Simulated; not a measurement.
# BeSe: stress in a strained cell

BeSe is deformed so: equal xx and yy strain of -2 %. What stress and forces result, by LAPW, PAW and all-electron datasets made for the crystal?

Program: an electronic-structure code. Level of theory: DFT PBEsol, scalar-relativistic. These are calculated values, not measurements.

### 1 The structure to begin with

Symmetry: F-43m, No. 216, cubic system. Conventional cell: a = 5.070 Å, b = 5.070 Å, c = 5.070 Å, α = 90.00°, β = 90.00°, γ = 90.00°. Be (site symmetry -43m) is surrounded by 4 Se at 2.20 Å. Se (site symmetry -43m) is surrounded by 4 Be at 2.20 Å.

Coordinates:

```
CELL_PARAMETERS angstrom
0.00000 2.53500 2.53500
2.53500 0.00000 2.53500
2.53500 2.53500 0.00000
ATOMIC_POSITIONS crystal
Be 0.00000 0.00000 0.00000
Se 0.75000 0.75000 0.75000
```

Atoms are numbered in the order of the input: Be1, Se2.

### 2 The deformed structure

Space group F-43m before, I-4m2 after.

### 3 LAPW, all electrons

File input.yaml:

```yaml
crystal:
  lattice:
    - [0.0, 2.4843, 2.535]
    - [2.4843, 0.0, 2.535]
    - [2.4843, 2.4843, 0.0]
  atoms:
    - { symbol: Be, position: [0.0, 0.0, 0.0] }
    - { symbol: Se, position: [0.75, 0.75, 0.75] }
kpoints:
  mp_grid: { grid: [10, 10, 10] }
  band_path:
    path:
      - [0.0, 0.0, 0.0]
      - [0.5, 0.0, 0.5]
      - [0.75, 0.25, 0.5]
      - [0.5, 0.5, 0.5]
      - [0.0, 0.0, 0.0]
      - [0.5, 0.5, 0.0]
      - [0.62995, 0.62995, 0.2599]
      - [0.37005, 0.37005, 0.7401]
      - [0.0, 0.0, 0.0]
    npoints: 5
scf:
  occupations: { method: fermi_dirac, width: 0.03 }
hamiltonian:
  xc: pbesol
  pseudopotentials: { kind: all_electron, lapw: { basis_error: 0.0005 } }
output:
  forces: true
  stress: true
  eigenvalues: true
```

The run is started by

```console
dft run input.yaml --threads 1 --pin off --max-ram 3072MiB --backend cpu --events-out ev --progress --plain --runs-dir out
```

Log (excerpt; [...] marks lines left out):

```text
LAPW: plane waves up to 8.797 Å⁻¹, error target 5.0e-4 eV per atom; small_component_spin mean_spin; Be in spheres of 0.897 Å, 4 of its electrons in bands, Dirac shells []; Se in spheres of 1.269 Å, 24 of its electrons in bands, Dirac shells []
[...]
Pseudopotentials: kind: all_electron
Pseudopotential: Be, LAPW, valence charge 4, Koelling and Harmon's equation, gaussian nucleus
Pseudopotential: Se, LAPW, valence charge 24, Koelling and Harmon's equation, gaussian nucleus
Functional definition: PBEsol
[...]
Crystal: 2 atoms, lattice volume = 31.291 Å³
Basis set: ecut = 294.8510388816403 eV, 339 PW (Γ), exchange–correlation at level 2
Bands: 18, of which v1, the nominal top of the filled ones, is band 14 counted from 1 (13 counted from 0)
Symmetry: 8 space group operations
Space group: I-4m2 (ITA 119), of the structure as read, at distance tolerance 3.2e-5 Å
k-points: 102 of 1000 (time reversal used)
[...]
SCF iter   1: F=—  HF=-66482.040230 eV  |F-HF|=—  |Δ(HF+E_count)|=         —  Δρ=3.66e-2  dr2=5.03e-1  ethr=1.79e-3  ⟨swp⟩=2.0  Hψ=12318  notcnv=0
[...]
the basis was enlarged: its passes take 131.9 KiB over the memory plan, 1 of 1 planned eigensolver slots
[...]
SCF iter   6: F=-66481.868522 eV  HF=-66481.868522 eV  |F-HF|=1.97e-8  |Δ(HF+E_count)|=   4.09e-7  Δρ=9.60e-6  dr2=1.49e-8  ethr=1.22e-9  ⟨swp⟩=3.0  Hψ=5497  notcnv=0
[...]
NSCF: frozen V_eff on 41 k-points
SCF converged after 6 iterations
Free energy (F): -66481.868522 eV
[...]
E sigma→0 (E₀):  -66481.868522 eV
Fermi energy:    9.763807 eV
[...]
--- Forces (eV/Å), atoms counted from 1 ---
  atom   1  Be    -0.00000000     0.00000000     0.00000000
  atom   2  Se     0.00000000     0.00000000     0.00000000
[...]
--- Stress (GPa, compression-positive) ---
        7.437539      -0.000000       0.000000
       -0.000000       7.437539       0.000000
        0.000000       0.000000       5.726675
  P = ⅓ Tr σ = 6.8673 GPa (68.673 kbar)
--- Band table (eV; the first three rows and the last of 102) ---
  k-point 0: bands = ["-198.1261", "-137.7942", "-137.7914", "-137.7914", "-90.0939", "-38.2454", "-38.2454", "-38.2430", "-38.2377", "-38.2345", "-5.7809", "8.5423", "8.6644", "8.6644", "13.4760", "13.5806", "13.5806", "13.6183"]
[...]
```

It took 26 s on 1 thread of Arm Neoverse V1, shared host; peak memory 0.34 GiB.

In short: pressure 6.87 GPa; gap 2.20 eV, indirect from Γ to X.

### 4 Frozen-core PAW

File input.yaml:

```yaml
crystal:
  lattice:
    - [0.0, 2.4843, 2.535]
    - [2.4843, 0.0, 2.535]
    - [2.4843, 2.4843, 0.0]
  atoms:
    - { symbol: Be, position: [0.0, 0.0, 0.0] }
    - { symbol: Se, position: [0.75, 0.75, 0.75] }
kpoints:
  mp_grid: { grid: [10, 10, 10] }
scf:
  occupations: { method: fermi_dirac, width: 0.03 }
hamiltonian:
  xc: pbesol
  pseudopotentials: { kind: paw }
output:
  forces: true
  stress: true
  eigenvalues: true
  efg: { contact_densities: true }
  write_density: true
  write_potential: true
  elf: true
  volumetric_format: npy
```

The run is started by

```console
dft run input.yaml --threads 1 --pin off --max-ram 3072MiB --backend cpu --events-out ev --progress --plain --runs-dir out
```

Log:

```text
Engine: dft
Pseudopotentials: kind: paw
Pseudopotential: Be, paw, valence charge 2, recommended cutoff 420 eV (normal)
Pseudopotential: Se, paw, valence charge 16, recommended cutoff 420 eV (normal)
[... 1 set-up line as earlier in the session ...]
  exchange = pbesol_x
  correlation = pbesol_c
Crystal: 2 atoms, lattice volume = 31.291 Å³
Basis set: ecut = 420 eV, 609 PW (Γ), exchange–correlation on 48×48×48 points (8 copies of the dense FFT grid, shifted against one another)
Bands: 13, of which v1, the nominal top of the filled ones, is band 9 counted from 1 (8 counted from 0)
[... 2 set-up lines as earlier in the session ...]
k-points: 102 of 1000 (time reversal used)
Non-local potential: Be, projectors of the file, l = 0: 2, l = 1: 2, l = 2: 1
Non-local potential: Se, projectors of the file, l = 0: 2, l = 1: 2, l = 2: 3, l = 3: 1
PAW form: soft (Blöchl's): semilocal exchange-correlation on the pseudo side does not see the compensation charge
PAW frozen core: Be, regenerated for the run's functional, and the local potential with it (the file was generated under x = pbe(κ = 0.804, μ = 0.2195149727645171), c = pbe(β = 0.06672455060314922))
PAW frozen core: Se, regenerated for the run's functional, and the local potential with it (the file was generated under x = pbe(κ = 0.804, μ = 0.2195149727645171), c = pbe(β = 0.06672455060314922))
PAW one-centre angular grid: Be, 110 points (default); XC on 64 Gauss nodes
PAW one-centre angular grid: Se, 590 points (default); XC on 64 Gauss nodes
Initial density: superposition of atomic densities (neutral atoms: chi_scale 0, normalization atom), corrected by the library's trained network
Initial wavefunctions: pseudopotential atomic-orbital guess
Functional: x = pbesol(κ = 0.804, μ = 0.12345679012345678), c = pbesol(β = 0.046)
SCF iter   1: F=—  HF=-5516.111583 eV  |F-HF|=—  |Δ(HF+E_count)|=         —  Δρ=2.41e-3  dr2=2.55e-3  ethr=1.77e-3  ⟨swp⟩=6.1  Hψ=8153  notcnv=0
preconditioner: auto → none  [insulator: Δε(μ)=2.186 eV  Ē_g=12.619 eV  σ=0.030 eV  W_gap=1.00  n_scr=10 (ndim 8)  ℏωp=18.8 eV  f_vac=0.006  D(μ)=0.00/eV (n_scr^D=0)  ε∞_Penn≈3.2]
SCF iter   2: F=—  HF=-5516.110657 eV  |F-HF|=—  |Δ(HF+E_count)|=   9.26e-4  Δρ=9.33e-4  dr2=3.31e-4  ethr=1.42e-5  ⟨swp⟩=2.6  Hψ=3102  notcnv=0
SCF iter   3: F=—  HF=-5516.110645 eV  |F-HF|=—  |Δ(HF+E_count)|=   1.22e-5  Δρ=3.10e-4  dr2=2.25e-5  ethr=1.84e-6  ⟨swp⟩=2.0  Hψ=1734  notcnv=0
SCF iter   4: F=—  HF=-5516.110653 eV  |F-HF|=—  |Δ(HF+E_count)|=   8.49e-6  Δρ=9.91e-5  dr2=1.82e-6  ethr=1.25e-7  ⟨swp⟩=2.0  Hψ=2227  notcnv=0
iter 5 did not close the SCF: its close was put off for the readings that it lacked (scf_convergence_deferred on its scf_iter line)
SCF iter   5: F=-5516.110655 eV  HF=-5516.110654 eV  |F-HF|=3.52e-8  |Δ(HF+E_count)|=   1.05e-6  Δρ=2.16e-5  dr2=9.51e-8  ethr=1.01e-8  ⟨swp⟩=2.4  Hψ=1647  notcnv=0
SCF iter   6: F=-5516.110655 eV  HF=-5516.110655 eV  |F-HF|=7.46e-11  |Δ(HF+E_count)|=   5.40e-8  Δρ=1.67e-6  dr2=8.06e-10  ethr=5.28e-10  ⟨swp⟩=5.0  Hψ=6528  notcnv=0
SCF 1 converged in 6 iterations: F = -5516.110655 eV  dr2 = 8.06e-10
SCF converged after 6 iterations
Free energy (F): -5516.110655 eV
Harris-Foulkes:  -5516.110655 eV  (|F-HF|=7.46e-11)
Internal energy: -5516.110655 eV  (E = F + TS)
E sigma→0 (E₀):  -5516.110655 eV
Fermi energy:    9.177382 eV
--- Per-component energies (eV) ---
  E_band       = -368.919101
  E_kinetic    = 141.777164
  E_local      = -2444.393169  (includes V_loc(G=0)·N_el)
  E_nonlocal   = -588.925815
  E_hartree    = 1212.609990
  E_xc         = -124.160680
  E_vxc        = -120.537563  (∫ρ·V_xc dr)
  E_paw        = -1924.356686  (= ΣΔE_a)
  E_vpaw       = 217.939987  (= ΣTr[D̂ρ^β])
  E_aug_tail   = -0.000605  (compensation charges beyond the density's cutoff)
  E_ewald      = -1789.678834
  E_core_change = 1.017982  (= ΣΔE_core)
  E_smearing   = -0.000000  (= −TS)
  E_closure    = 0.000000  (closes the sum)
  Σ components = -5516.110655   (vs F -5516.110655, Δ=0.00e0)
--- Forces (eV/Å), atoms counted from 1 ---
  atom   1  Be    -0.00000000     0.00000000     0.00000000
  atom   2  Se    -0.00000000     0.00000000    -0.00000000
  max |Σ_I F_I| component: 2.24e-16 eV/Å
--- Stress (GPa, compression-positive) ---
        7.462253      -0.000000       0.000000
        0.000000       7.462253       0.000000
        0.000000       0.000000       5.753341
  P = ⅓ Tr σ = 6.8926 GPa (68.926 kbar)
--- PAW observables at the nuclei: V_zz in 10²¹ V/m², potentials from the cell's mean, atoms counted from 1 ---
  atom   1  Be V_zz =    -0.022163   η = 0.0000   by run symmetry: allowed
            electrostatic potential = -242.996060 V   contact ρ = 235.772200 e/Å³
  atom   2  Se V_zz =    +0.869699   η = 0.0000   by run symmetry: allowed
            electrostatic potential = -4710.157649 V   contact ρ = 262380.673013 e/Å³
--- Band table (eV; the first three rows and the last of 102) ---
  k-point 0: bands = ["-38.8399", "-38.8399", "-38.8373", "-38.8324", "-38.8288", "-6.3686", "7.9555", "8.0777", "8.0777", "12.8875", "12.9934", "12.9934", "13.0312"]
  k-point 1: bands = ["-38.8398", "-38.8398", "-38.8372", "-38.8323", "-38.8288", "-6.2564", "7.0309", "7.8273", "7.9224", "12.7992", "13.2598", "13.2831", "14.1199"]
  k-point 2: bands = ["-38.8396", "-38.8395", "-38.8368", "-38.8323", "-38.8288", "-5.9366", "5.2057", "7.4475", "7.5799", "12.7326", "13.7853", "13.7993", "16.0050"]
  k-point 101: bands = ["-38.8376", "-38.8375", "-38.8375", "-38.8330", "-38.8279", "-4.3179", "2.3887", "5.1649", "5.1649", "10.4337", "12.2416", "20.4160", "20.4160"]
```

Run time: 6 s. Hardware: 1 thread of Arm Neoverse V1, shared host; peak memory 0.37 GiB.

In short: pressure 6.89 GPa; gap on the k mesh 2.20 eV; Vzz Be1 -0.02 (η = 0.00), Se2 0.87 (η = 0.00) (10²¹ V/m²).

The fields are shown in the conventional cell of this run's space group, carried over from its grid by interpolation.

Density in a lattice plane of the grid's cell (edges 3.51 and 5.07 Å, at 0.000 of the third edge), which holds Be and Se.

Values in e/Å³, 12 rows by 8 columns:
```
 0.18  0.32  0.51  0.74  0.95  0.73  0.51  0.32
 0.22  0.35  0.77  3.38 11.30  3.41  0.77  0.35
 0.15  0.28  0.86  9.26 37.94  9.26  0.86  0.28
 0.09  0.17  0.55  3.30 11.29  3.27  0.56  0.17
 0.05  0.09  0.26  0.61  0.95  0.62  0.26  0.09
 0.03  0.05  0.10  0.20  0.26  0.20  0.10  0.05
 0.05  0.05  0.05  0.07  0.08  0.07  0.05  0.05
 0.08  0.07  0.05  0.04  0.03  0.04  0.05  0.07
 0.15  0.12  0.07  0.04  0.03  0.04  0.07  0.12
 0.21  0.17  0.09  0.05  0.03  0.05  0.09  0.17
 0.18  0.18  0.14  0.09  0.08  0.09  0.14  0.18
 0.05  0.19  0.25  0.26  0.26  0.26  0.25  0.19
```
Columns run along the first of these edges and rows up along the second, over one cell in 8 and 12 even steps from the bottom left corner. Atoms in the plane (fractional): Be at (0.00, 0.00), Se at (0.50, 0.75).

ELF in the same plane.

Ten even steps from '0' (0.00) to '9' (0.89):
```
0037998888899730
0279999888999972
2589998767899984
3579986323689975
2368885202588863
1257886323688752
0136787666787631
0024678888876420
0012467888764210
0001245676542100
0000012343210000
0000000111000000
0000000000000000
1110000000000011
2211000000000112
3322100000001223
3222110000011222
1111111111111111
0001334444433100
0003677777776300
```
Columns run along the first of these edges and rows up along the second, over one cell in 16 and 20 even steps from the bottom left corner. Atoms in the plane (fractional): Be at (0.00, 0.00), Se at (0.50, 0.75).

Both are smooth fields of the valence electrons: close to the nuclei they are not physical.

Maxima of ELF outside the ion cores: 0.90 on the Be–Se line, 1.0 Å from Be.

### 5 All-electron PAW on datasets made for the crystal

input.yaml: that of step 4 with these lines changed.

```diff
@@ -14,3 +14,3 @@
   xc: pbesol
-  pseudopotentials: { kind: paw }
+  pseudopotentials: { kind: all_electron, datasets: crystal }
 output:
@@ -20,5 +20 @@
   efg: { contact_densities: true }
-  write_density: true
-  write_potential: true
-  elf: true
-  volumetric_format: npy
```

The run is started by

```console
dft run input.yaml --threads 1 --pin off --max-ram 3072MiB --backend cpu --events-out ev --progress --plain --runs-dir out
```

Log (excerpt; [...] marks lines left out):

```text
[...]
[... 1 set-up line as earlier in the session ...]
Pseudopotential: Be, paw, valence charge 2, recommended cutoff 220 eV (normal), Koelling and Harmon's equation, gaussian nucleus
Pseudopotential: Se, paw, valence charge 16, recommended cutoff 220 eV (normal), Koelling and Harmon's equation, gaussian nucleus
[... 1 set-up line as earlier in the session ...]
[...]
Crystal: 2 atoms, lattice volume = 31.291 Å³
Basis set: ecut = 220 eV, 259 PW (Γ), exchange–correlation on 40×40×40 points (8 copies of the dense FFT grid, shifted against one another)
Bands: 8, of which v1, the nominal top of the filled ones, is band 4 counted from 1 (3 counted from 0)
[... 2 set-up lines as earlier in the session ...]
k-points: 102 of 1000 (time reversal used)
[...]
--- Forces (eV/Å), atoms counted from 1 ---
  atom   1  Be    -0.00000000     0.00000000    -0.00000000
  atom   2  Se    -0.00000000     0.00000000    -0.00000000
[...]
--- Stress (GPa, compression-positive) ---
        7.433721      -0.000000      -0.000000
       -0.000000       7.433721       0.000000
        0.000000       0.000000       5.723094
  P = ⅓ Tr σ = 6.8635 GPa (68.635 kbar)
  It holds what live shells' own plane waves past their cutoff add
--- PAW observables at the nuclei: V_zz in 10²¹ V/m², potentials from the cell's mean, atoms counted from 1 ---
  atom   1  Be V_zz =    -0.020582   η = 0.0000   by run symmetry: allowed
            electrostatic potential = -242.310286 V   contact ρ = 235.805057 e/Å³
  atom   2  Se V_zz =    +0.893782   η = 0.0000   by run symmetry: allowed
            electrostatic potential = -4708.482623 V   contact ρ = 262448.640667 e/Å³
--- Band table (eV; the first three rows and the last of 102) ---
  k-point 0: bands = ["-5.7808", "8.5423", "8.6645", "8.6645", "13.4763", "13.5806"]
[...]
```

Wall time 7.4 s (1 thread of Arm Neoverse V1, shared host); peak memory 0.43 GiB.

This run gives: pressure 6.86 GPa; gap on the k mesh 2.20 eV; Vzz Be1 -0.02 (η = 0.00), Se2 0.89 (η = 0.00) (10²¹ V/m²).

### 6 Side by side

Stress (GPa, compression positive):

```
          method    xx    yy    zz    yz    xz    xy
            LAPW  7.44  7.44  5.73  0.00  0.00  0.00
             PAW  7.46  7.46  5.75  0.00  0.00  0.00
crystal datasets  7.43  7.43  5.72  0.00  0.00  0.00
```

```
          method  pressure (GPa)  gap on the k mesh (eV)  Vzz Be1 (10²¹ V/m²)  Vzz Se2 (10²¹ V/m²)  SCF cycles, all passes
            LAPW            6.87                    2.20                    –                    –                       6
             PAW            6.89                    2.20                -0.02                 0.87                       6
crystal datasets            6.86                    2.20                -0.02                 0.89                       7
```

### 7 Summary of results

| quantity | value |
| --- | --- |
| pressure | LAPW 6.87, PAW 6.89, crystal datasets 6.86 GPa |
| largest shear or deviatoric stress (LAPW) | 1.14 GPa |

What this shows: The largest part of the stress beyond the pressure is 1.14 GPa in size, in the zz component; the atoms are carried along and not relaxed. No run of the undeformed cell stands beside it, so the pressure holds what the given cell had before the change. PAW: stress within 0.03 GPa of LAPW. Crystal datasets: stress within 0.01 GPa of LAPW.
